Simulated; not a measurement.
# C4H12CdN2: single points with varied inputs

How do the results and run time of C4H12CdN2 respond when the settings are drawn wide?

Method: the settings change from run to run; program: unnamed code, Gaussian basis.

## (1) The geometry

The geometry comes from an earlier relaxation with PBE0-D4 in a triple-zeta def2 set; it is a stationary point, not always the lowest conformer. Cd takes a core potential in def2 sets; no spin-orbit term is included.

SMILES `C[N](C)[Cd][N](C)C`, 19 atoms, charge 0, spin multiplicity 1.

Atoms are counted from 1 here; the program's logs count them from 0.

Bond lengths: C1–N2 1.438 Å, C1–H8 1.105 Å, C1–H9 1.102 Å, C1–H10 1.093 Å, N2–C3 1.439 Å, N2–Cd4 1.996 Å, C3–H11 1.102 Å, C3–H12 1.105 Å, C3–H13 1.093 Å, Cd4–N5 1.996 Å, N5–C6 1.438 Å, N5–C7 1.439 Å, C6–H14 1.093 Å, C6–H15 1.105 Å, C6–H16 1.102 Å, C7–H17 1.093 Å, C7–H18 1.105 Å, C7–H19 1.102 Å. Angles: N2–C1–H8 113.6°, N2–C1–H9 110.5°, N2–C1–H10 111.4°, H8–C1–H9 106.5°, H8–C1–H10 107.5°, H9–C1–H10 107.0°, C1–N2–C3 111.8°, C1–N2–Cd4 121.1°, C3–N2–Cd4 120.9°, N2–C3–H11 110.5°, N2–C3–H12 113.6°, N2–C3–H13 111.4°, H11–C3–H12 106.5°, H11–C3–H13 107.0°, H12–C3–H13 107.5°, N2–Cd4–N5 173.7°, Cd4–N5–C6 121.1°, Cd4–N5–C7 120.9° and more.

## (2) SPW92/STO-3G

Options: multiplicity 3, atoms shaken by 0.08 Å, finite nuclei, high accuracy.

Contents of in.yaml:

```yaml
crystal:
  periodic: [false, false, false]
  atoms:
    - {symbol: C, position_ang: [2.626093, -0.980997, 1.117709]}
    - {symbol: N, position_ang: [1.735872, -0.796080, -0.154502]}
    - {symbol: C, position_ang: [1.938210, -1.836246, -0.932794]}
    - {symbol: Cd, position_ang: [0.158598, -0.073865, -0.159834]}
    - {symbol: N, position_ang: [-1.722658, 1.028251, -0.392367]}
    - {symbol: C, position_ang: [-2.826883, 0.509896, 0.558990]}
    - {symbol: C, position_ang: [-1.810697, 2.318269, -0.526125]}
    - {symbol: H, position_ang: [2.317955, -1.905425, 1.682775]}
    - {symbol: H, position_ang: [3.744827, -0.982988, 0.898046]}
    - {symbol: H, position_ang: [2.525179, -0.087498, 1.749810]}
    - {symbol: H, position_ang: [3.174959, -1.845042, -1.346197]}
    - {symbol: H, position_ang: [1.903693, -2.968257, -0.612017]}
    - {symbol: H, position_ang: [1.599647, -1.767154, -1.994363]}
    - {symbol: H, position_ang: [-2.763261, -0.538746, 0.662781]}
    - {symbol: H, position_ang: [-2.951398, 0.936666, 1.398804]}
    - {symbol: H, position_ang: [-3.892126, 0.680669, -0.281415]}
    - {symbol: H, position_ang: [-0.965352, 2.794634, -1.091830]}
    - {symbol: H, position_ang: [-1.785163, 3.048010, 0.390844]}
    - {symbol: H, position_ang: [-2.791877, 2.621603, -1.196692]}
basis:
  gaussian: {orbitals: STO-3G, nuclear_model: gaussian}
magnetization: {spin_polarized: true, initial_magnetization: 2}
hamiltonian: {xc: {name: SPW92}}
accuracy: high
output: {forces: true}
```

Launch:

```bash
> dft run in.yaml --threads 2 --pin off --events-out ev --progress --plain --max-ram 32768MiB --backend cpu
```

The program printed, shortened:

```text
Functional definition: SPW92
  name "SPW92"
  cite "Dirac, Proc. Camb. Phil. Soc. 26, 376 (1930) doi:10.1017/S0305004100016108"
  cite "Slater, Phys. Rev. 81, 385 (1951) doi:10.1103/PhysRev.81.385"
  cite "Perdew & Wang, Phys. Rev. B 45, 13244 (1992) doi:10.1103/PhysRevB.45.13244"
[...]
1506 factors; integrals over basis functions are off by at most 3.2e-8 eV
[...]
mean field -154318.55655692 eV, -5671.1023525924 hartree, gradient 4.9e-8 eV, S^2 2.004536; 8 other end points of the search recorded, 0 dependent functions left out
[...]
reference -154318.55656049 eV, -5671.1023527234 hartree; 50, 48 occupied and 19, 21 virtual orbitals, 1506 factors
Total energy: -154318.55656049 eV, -5671.1023527234 hartree
Atom 0 at     2.626093    -0.980997     1.117709 Å, force     1.130657     0.601745    -0.507101 eV/Å
Atom 1 at     1.735872    -0.796080    -0.154502 Å, force     2.253704     4.075978     6.941557 eV/Å
Atom 2 at     1.938210    -1.836246    -0.932794 Å, force     6.781015    -7.837911    -7.642229 eV/Å
Atom 3 at     0.158598    -0.073865    -0.159834 Å, force    -3.968415    -0.017466    -1.355051 eV/Å
Atom 4 at    -1.722658     1.028251    -0.392367 Å, force     0.692373    -8.283307     4.233369 eV/Å
Atom 5 at    -2.826883     0.509896     0.558990 Å, force    -2.390780    -1.794126   -14.173595 eV/Å
Atom 6 at    -1.810697     2.318269    -0.526125 Å, force    -2.040972    11.390376    -2.291421 eV/Å
Atom 7 at     2.317955    -1.905425     1.682775 Å, force     0.308830     0.567912    -0.464016 eV/Å
Atom 8 at     3.744827    -0.982988     0.898046 Å, force    -1.049695    -0.628532    -0.190283 eV/Å
Atom 9 at     2.525179    -0.087498     1.749810 Å, force    -0.570794     0.087120     0.311402 eV/Å
Atom 10 at     3.174959    -1.845042    -1.346197 Å, force    -2.901724     0.005682     1.621011 eV/Å
Atom 11 at     1.903693    -2.968257    -0.612017 Å, force    -0.628224     2.010486     0.144002 eV/Å
Atom 12 at     1.599647    -1.767154    -1.994363 Å, force    -1.337760     0.017960     0.641371 eV/Å
Atom 13 at    -2.763261    -0.538746     0.662781 Å, force     0.594130    -2.190865     0.219078 eV/Å
Atom 14 at    -2.951398     0.936666     1.398804 Å, force    -1.121564     4.799144     8.026076 eV/Å
Atom 15 at    -3.892126     0.680669    -0.281415 Å, force     3.350719    -0.490830     3.813026 eV/Å
Atom 16 at    -0.965352     2.794634    -1.091830 Å, force    -0.070490    -0.793542    -0.338666 eV/Å
Atom 17 at    -1.785163     3.048010     0.390844 Å, force    -0.819516    -1.355447    -0.697721 eV/Å
Atom 18 at    -2.791877     2.621603    -1.196692 Å, force     1.788506    -0.164379     1.709192 eV/Å
Dipole moment:     0.176869     0.037243     0.194838 e Å
```

Run time: 23 s. Hardware: 2 threads of AMD EPYC 7R13, shared host; peak memory 0.33 GiB.

Largest force 14.485 eV/Å, dipole 1.28 D, ⟨S²⟩ 2.005.

## (3) LC-wPBE/x2c-TZVPPall

Set apart from the defaults: atoms shaken by 0.03 Å.

Contents of in.yaml:

```yaml
crystal:
  periodic: [false, false, false]
  atoms:
    - {symbol: C, position_ang: [2.607133, -0.948415, 1.100306]}
    - {symbol: N, position_ang: [1.808707, -0.783553, -0.078193]}
    - {symbol: C, position_ang: [2.101604, -1.925669, -0.996930]}
    - {symbol: Cd, position_ang: [0.077080, -0.029610, -0.049442]}
    - {symbol: N, position_ang: [-1.734212, 0.909090, -0.297196]}
    - {symbol: C, position_ang: [-2.891426, 0.482890, 0.393376]}
    - {symbol: C, position_ang: [-1.782133, 2.388248, -0.520780]}
    - {symbol: H, position_ang: [2.467789, -1.865763, 1.658039]}
    - {symbol: H, position_ang: [3.640506, -0.945324, 0.896939]}
    - {symbol: H, position_ang: [2.393513, -0.065213, 1.809180]}
    - {symbol: H, position_ang: [3.194629, -1.924523, -1.277254]}
    - {symbol: H, position_ang: [1.915268, -2.896772, -0.603106]}
    - {symbol: H, position_ang: [1.507961, -1.866719, -1.914359]}
    - {symbol: H, position_ang: [-2.886595, -0.585203, 0.598031]}
    - {symbol: H, position_ang: [-3.020285, 0.947297, 1.395047]}
    - {symbol: H, position_ang: [-3.796196, 0.640921, -0.175118]}
    - {symbol: H, position_ang: [-0.888657, 2.708376, -1.107559]}
    - {symbol: H, position_ang: [-1.849107, 2.987396, 0.412581]}
    - {symbol: H, position_ang: [-2.690732, 2.611520, -1.196621]}
basis:
  gaussian: {orbitals: x2c-TZVPPall}
hamiltonian: {xc: {name: LC-wPBE}}
output: {forces: true}
```

Launch:

```bash
> dft run in.yaml --threads 2 --pin off --events-out ev --progress --plain --max-ram 32768MiB --backend cuda --devices 0, --max-vram 18GiB
```

The program printed, shortened:

```text
Functional definition: LC-wPBE
  name "LC-wPBE"
  cite "Vydrov & Scuseria, J. Chem. Phys. 125, 234109 (2006) doi:10.1063/1.2409292"
  cite "Heyd & Scuseria, J. Chem. Phys. 120, 7274 (2004) doi:10.1063/1.1668634"
  cite "Ernzerhof & Perdew, J. Chem. Phys. 109, 3313 (1998) doi:10.1063/1.476928"
  cite "Perdew, Burke & Ernzerhof, Phys. Rev. Lett. 77, 3865 (1996) doi:10.1103/PhysRevLett.77.3865"
  parent pbe
[...]
2341 factors; their error is unknown
664 factors; integrals over basis functions are off by at most 3.4e-5 eV
[...]
mean field -159533.52130152 eV, -5862.7487721262 hartree, gradient 6.1e-5 eV, S^2 0.000000; 0 other end points of the search recorded, 0 dependent functions left out
[...]
reference -159533.52130153 eV, -5862.7487721266 hartree; 49, 49 occupied and 384, 384 virtual orbitals, 2341 factors
Total energy: -159533.52130153 eV, -5862.7487721266 hartree
Relativity: scalar
[...]
Atom 9 at     2.393513    -0.065213     1.809180 Å, force     0.492202    -1.391699    -0.840467 eV/Å
Atom 10 at     3.194629    -1.924523    -1.277254 Å, force    -0.950239     0.158124     0.138216 eV/Å
Atom 11 at     1.915268    -2.896772    -0.603106 Å, force    -0.315496    -0.898647     0.835035 eV/Å
Atom 12 at     1.507961    -1.866719    -1.914359 Å, force     0.178242     0.204648     0.017831 eV/Å
Atom 13 at    -2.886595    -0.585203     0.598031 Å, force     0.187236    -0.262216    -0.080939 eV/Å
Atom 14 at    -3.020285     0.947297     1.395047 Å, force    -0.088647     0.091358    -0.338955 eV/Å
Atom 15 at    -3.796196     0.640921    -0.175118 Å, force    -0.505756     0.368582    -0.316898 eV/Å
Atom 16 at    -0.888657     2.708376    -1.107559 Å, force    -0.599619    -0.145222     0.538769 eV/Å
Atom 17 at    -1.849107     2.987396     0.412581 Å, force    -0.044882    -0.301090    -0.420636 eV/Å
Atom 18 at    -2.690732     2.611520    -1.196621 Å, force     1.180012    -0.119033     1.129751 eV/Å
Dipole moment:     0.115998    -0.159550     0.134039 e Å
```

Wall time 14 s (1 × H100 (card shared with other runs) with 2 threads of AMD EPYC 7R13, shared host); peak host memory 1 GiB.

Largest force 3.771 eV/Å, dipole 1.15 D.

## (4) B3LYP/ANO-RCC-VTZP

Set apart from the defaults: multiplicity 3, coordinates scaled by 1.05.

Contents of in.yaml:

```yaml
crystal:
  periodic: [false, false, false]
  atoms:
    - {symbol: C, position_ang: [2.726217, -0.979570, 1.177446]}
    - {symbol: N, position_ang: [1.903746, -0.884056, -0.085263]}
    - {symbol: C, position_ang: [2.224770, -2.002013, -1.048886]}
    - {symbol: Cd, position_ang: [0.014319, 0.023754, -0.079597]}
    - {symbol: N, position_ang: [-1.831498, 0.994422, -0.291413]}
    - {symbol: C, position_ang: [-3.055919, 0.510233, 0.447765]}
    - {symbol: C, position_ang: [-1.900924, 2.475244, -0.580891]}
    - {symbol: H, position_ang: [2.552232, -1.959903, 1.772229]}
    - {symbol: H, position_ang: [3.855625, -0.941981, 0.928576]}
    - {symbol: H, position_ang: [2.508421, -0.102898, 1.885682]}
    - {symbol: H, position_ang: [3.346033, -1.980949, -1.334045]}
    - {symbol: H, position_ang: [2.013335, -3.059030, -0.621054]}
    - {symbol: H, position_ang: [1.628024, -1.898508, -2.023983]}
    - {symbol: H, position_ang: [-3.016054, -0.623057, 0.625681]}
    - {symbol: H, position_ang: [-3.208280, 1.019878, 1.478365]}
    - {symbol: H, position_ang: [-4.011536, 0.723305, -0.168925]}
    - {symbol: H, position_ang: [-0.987979, 2.827792, -1.180784]}
    - {symbol: H, position_ang: [-1.966777, 3.132299, 0.372509]}
    - {symbol: H, position_ang: [-2.837752, 2.720207, -1.214401]}
basis:
  gaussian: {orbitals: ANO-RCC-VTZP}
magnetization: {spin_polarized: true, initial_magnetization: 2}
hamiltonian: {xc: {name: B3LYP}}
output: {forces: true}
```

Launched as before.

The program printed, shortened:

```text
Functional definition: B3LYP
  name "B3LYP"
  cite "Stephens, Devlin, Chabalowski & Frisch, J. Phys. Chem. 98, 11623 (1994) doi:10.1021/j100096a001"
  cite "Becke, Phys. Rev. A 38, 3098 (1988) doi:10.1103/PhysRevA.38.3098"
  cite "Lee, Yang & Parr, Phys. Rev. B 37, 785 (1988) doi:10.1103/PhysRevB.37.785"
  cite "Vosko, Wilk & Nusair, Can. J. Phys. 58, 1200 (1980) doi:10.1139/p80-159"
[...]
2761 factors; their error is unknown
[...]
mean field -159545.98170835 eV, -5863.2066836314 hartree, gradient 1.9e-5 eV, S^2 2.015773; 10 other end points of the search recorded, 0 dependent functions left out
[...]
reference -159545.98219994 eV, -5863.2067016969 hartree; 50, 48 occupied and 366, 368 virtual orbitals, 2761 factors
Total energy: -159545.98219994 eV, -5863.2067016969 hartree
Relativity: scalar
[...]
Atom 9 at     2.508421    -0.102898     1.885682 Å, force     0.111560    -1.207067    -1.135583 eV/Å
Atom 10 at     3.346033    -1.980949    -1.334045 Å, force    -1.588154    -0.002005     0.475756 eV/Å
Atom 11 at     2.013335    -3.059030    -0.621054 Å, force     0.289332     1.574954    -0.494738 eV/Å
Atom 12 at     1.628024    -1.898508    -2.023983 Å, force     0.724398     0.002774     1.488795 eV/Å
Atom 13 at    -3.016054    -0.623057     0.625681 Å, force     0.177202     1.623594    -0.302676 eV/Å
Atom 14 at    -3.208280     1.019878     1.478365 Å, force     0.356088    -0.649456    -1.528197 eV/Å
Atom 15 at    -4.011536     0.723305    -0.168925 Å, force     1.388365    -0.230052     0.858875 eV/Å
Atom 16 at    -0.987979     2.827792    -1.180784 Å, force    -1.203918    -0.694380     0.899792 eV/Å
Atom 17 at    -1.966777     3.132299     0.372509 Å, force     0.071011    -1.055211    -1.300160 eV/Å
Atom 18 at    -2.837752     2.720207    -1.214401 Å, force     1.304133    -0.407633     0.938946 eV/Å
Dipole moment:     0.002991     0.004219    -0.014894 e Å
```

Wall time 66 s (1 × H100 (card shared with other runs) with 2 threads of AMD EPYC 7R13, shared host); peak host memory 1.6 GiB.

Largest force 3.786 eV/Å, dipole 0.08 D, ⟨S²⟩ 2.016.

## (5) wB97/x2c-TZVPPall

This run has charge -1, multiplicity 2, finite nuclei, high accuracy, the search for lower states set to light.

Contents of in.yaml:

```yaml
crystal:
  periodic: [false, false, false]
  atoms:
    - {symbol: C, position_ang: [2.596397, -0.932924, 1.121377]}
    - {symbol: N, position_ang: [1.813091, -0.841958, -0.081203]}
    - {symbol: C, position_ang: [2.118828, -1.906679, -0.998939]}
    - {symbol: Cd, position_ang: [0.013637, 0.022623, -0.075807]}
    - {symbol: N, position_ang: [-1.744284, 0.947068, -0.277537]}
    - {symbol: C, position_ang: [-2.910399, 0.485936, 0.426443]}
    - {symbol: C, position_ang: [-1.810403, 2.357376, -0.553229]}
    - {symbol: H, position_ang: [2.430697, -1.866574, 1.687837]}
    - {symbol: H, position_ang: [3.672024, -0.897125, 0.884358]}
    - {symbol: H, position_ang: [2.388972, -0.097999, 1.795888]}
    - {symbol: H, position_ang: [3.186698, -1.886618, -1.270519]}
    - {symbol: H, position_ang: [1.917462, -2.913362, -0.591480]}
    - {symbol: H, position_ang: [1.550499, -1.808103, -1.927603]}
    - {symbol: H, position_ang: [-2.872432, -0.593387, 0.595886]}
    - {symbol: H, position_ang: [-3.055505, 0.971313, 1.407967]}
    - {symbol: H, position_ang: [-3.820510, 0.688862, -0.160881]}
    - {symbol: H, position_ang: [-0.940932, 2.693135, -1.124556]}
    - {symbol: H, position_ang: [-1.873121, 2.983142, 0.354770]}
    - {symbol: H, position_ang: [-2.702621, 2.590674, -1.156572]}
basis:
  gaussian: {orbitals: x2c-TZVPPall, nuclear_model: gaussian}
total_charge: -1
magnetization: {spin_polarized: true, initial_magnetization: 1}
hamiltonian: {xc: {name: wB97}}
accuracy: high
scf: {lower_state_search: light}
output: {forces: true}
```

The command is unchanged.

The program printed, shortened:

```text
Functional definition: wB97
  name "wB97"
  cite "Chai & Head-Gordon, J. Chem. Phys. 128, 084106 (2008) doi:10.1063/1.2834918"
  cite "Becke, J. Chem. Phys. 107, 8554 (1997) doi:10.1063/1.475007"
[...]
  # The coefficients of nought are those of the uniform gas.
[...]
      + integral(e_c_pw_opposite_spin*poly(b97_u_opposite, 1, cos1, cos2, cos3, cos4))
7860 factors; integrals over basis functions are off by at most 2.1e-7 eV
1200 factors; integrals over basis functions are off by at most 2.7e-9 eV
[...]
mean field -159559.00011910 eV, -5863.6851014023 hartree, gradient 8.3e-8 eV, S^2 0.754588; 4 other end points of the search recorded, 0 dependent functions left out
[...]
reference -159559.00011810 eV, -5863.6851013653 hartree; 50, 49 occupied and 383, 384 virtual orbitals, 7860 factors
Total energy: -159559.00011810 eV, -5863.6851013653 hartree
Relativity: scalar
[...]
Atom 9 at     2.388972    -0.097999     1.795888 Å, force    -0.177524     0.037389     0.049816 eV/Å
Atom 10 at     3.186698    -1.886618    -1.270519 Å, force     0.198491    -0.159287    -0.136270 eV/Å
Atom 11 at     1.917462    -2.913362    -0.591480 Å, force    -0.021478    -0.128847     0.025979 eV/Å
Atom 12 at     1.550499    -1.808103    -1.927603 Å, force    -0.114888     0.010283    -0.065388 eV/Å
Atom 13 at    -2.872432    -0.593387     0.595886 Å, force     0.150695    -0.075812     0.083002 eV/Å
Atom 14 at    -3.055505     0.971313     1.407967 Å, force     0.017867     0.026449     0.113881 eV/Å
Atom 15 at    -3.820510     0.688862    -0.160881 Å, force    -0.210087     0.034245    -0.049477 eV/Å
Atom 16 at    -0.940932     2.693135    -1.124556 Å, force     0.131130     0.013091    -0.015156 eV/Å
Atom 17 at    -1.873121     2.983142     0.354770 Å, force    -0.002588     0.093951     0.094334 eV/Å
Atom 18 at    -2.702621     2.590674    -1.156572 Å, force    -0.152047     0.226206    -0.095024 eV/Å
Dipole moment:     0.108800     0.156710    -0.543172 e Å
```

Wall time 2 min (1 × H100 (card shared with other runs) with 2 threads of AMD EPYC 7R13, shared host); peak host memory 2.6 GiB.

Largest force 1.832 eV/Å, ⟨S²⟩ 0.755.

## (6) rPW86-PBE/STO-3G

Options: atoms shaken by 0.03 Å, D4 dispersion.

Contents of in.yaml:

```yaml
crystal:
  periodic: [false, false, false]
  atoms:
    - {symbol: C, position_ang: [2.586535, -0.896640, 1.113430]}
    - {symbol: N, position_ang: [1.760844, -0.821065, -0.134532]}
    - {symbol: C, position_ang: [2.093817, -1.947506, -1.005335]}
    - {symbol: Cd, position_ang: [0.001619, 0.025264, -0.105130]}
    - {symbol: N, position_ang: [-1.786147, 0.905451, -0.248703]}
    - {symbol: C, position_ang: [-2.885186, 0.501900, 0.408786]}
    - {symbol: C, position_ang: [-1.814489, 2.411948, -0.537243]}
    - {symbol: H, position_ang: [2.439054, -1.893276, 1.678696]}
    - {symbol: H, position_ang: [3.625342, -0.903070, 0.930044]}
    - {symbol: H, position_ang: [2.403338, -0.126486, 1.748380]}
    - {symbol: H, position_ang: [3.158628, -1.878315, -1.291185]}
    - {symbol: H, position_ang: [1.916327, -2.908992, -0.640631]}
    - {symbol: H, position_ang: [1.530976, -1.802242, -1.916561]}
    - {symbol: H, position_ang: [-2.910683, -0.640157, 0.607801]}
    - {symbol: H, position_ang: [-3.068659, 0.959823, 1.488297]}
    - {symbol: H, position_ang: [-3.798625, 0.676833, -0.168180]}
    - {symbol: H, position_ang: [-0.964361, 2.646707, -1.111049]}
    - {symbol: H, position_ang: [-1.899118, 2.961518, 0.322604]}
    - {symbol: H, position_ang: [-2.735498, 2.625665, -1.157863]}
basis:
  gaussian: {orbitals: STO-3G}
hamiltonian: {xc: {name: rPW86-PBE}, dispersion: d4}
output: {forces: true}
```

Launch:

```bash
> dft run in.yaml --threads 2 --pin off --events-out ev --progress --plain --max-ram 32768MiB --backend cpu
```

The program printed, shortened:

```text
Functional definition: rPW86-PBE
  name "rPW86-PBE"
  cite "Murray, Lee & Langreth, J. Chem. Theory Comput. 5, 2754 (2009) doi:10.1021/ct900365q"
  cite "Perdew, Burke & Ernzerhof, Phys. Rev. Lett. 77, 3865 (1996) doi:10.1103/PhysRevLett.77.3865"
  parent pbe
[...]
956 factors; integrals over basis functions are off by at most 3.4e-4 eV
[...]
mean field -154587.78552701 eV, -5680.9963347532 hartree, gradient 2.5e-5 eV, S^2 0.000000; 0 other end points of the search recorded, 0 dependent functions left out
[...]
reference -154587.78563372 eV, -5680.9963386745 hartree; 49, 49 occupied and 20, 20 virtual orbitals, 956 factors
Total energy: -154588.25368054 eV, -5681.0135390781 hartree
Atom 0 at     2.586535    -0.896640     1.113430 Å, force    -1.308337    -4.831990    -1.288452 eV/Å
Atom 1 at     1.760844    -0.821065    -0.134532 Å, force    -2.523824     2.252370     1.229568 eV/Å
[...]
Atom 9 at     2.403338    -0.126486     1.748380 Å, force    -1.135997     3.477636     2.864715 eV/Å
Atom 10 at     3.158628    -1.878315    -1.291185 Å, force     0.526779    -0.264835    -0.086573 eV/Å
Atom 11 at     1.916327    -2.908992    -0.640631 Å, force    -0.611958    -2.975615     1.354398 eV/Å
Atom 12 at     1.530976    -1.802242    -1.916561 Å, force    -0.621863    -0.247674    -1.125901 eV/Å
Atom 13 at    -2.910683    -0.640157     0.607801 Å, force     0.311398     1.350173    -0.321950 eV/Å
Atom 14 at    -3.068659     0.959823     1.488297 Å, force     0.067216    -0.404604    -1.437601 eV/Å
Atom 15 at    -3.798625     0.676833    -0.168180 Å, force    -1.143037     0.458406    -0.325647 eV/Å
Atom 16 at    -0.964361     2.646707    -1.111049 Å, force     1.994635     0.900556    -1.130647 eV/Å
Atom 17 at    -1.899118     2.961518     0.322604 Å, force    -0.049085     2.447271     3.534499 eV/Å
Atom 18 at    -2.735498     2.625665    -1.157863 Å, force     0.475298     0.051403     0.245838 eV/Å
Dipole moment:     0.084755    -0.002048     0.042566 e Å
```

Run time: 5.5 s. Hardware: 2 threads of AMD EPYC 7R13, shared host; peak memory 0.26 GiB.

Largest force 9.279 eV/Å, dipole 0.46 D.

(Continued in part 2 of 2.)
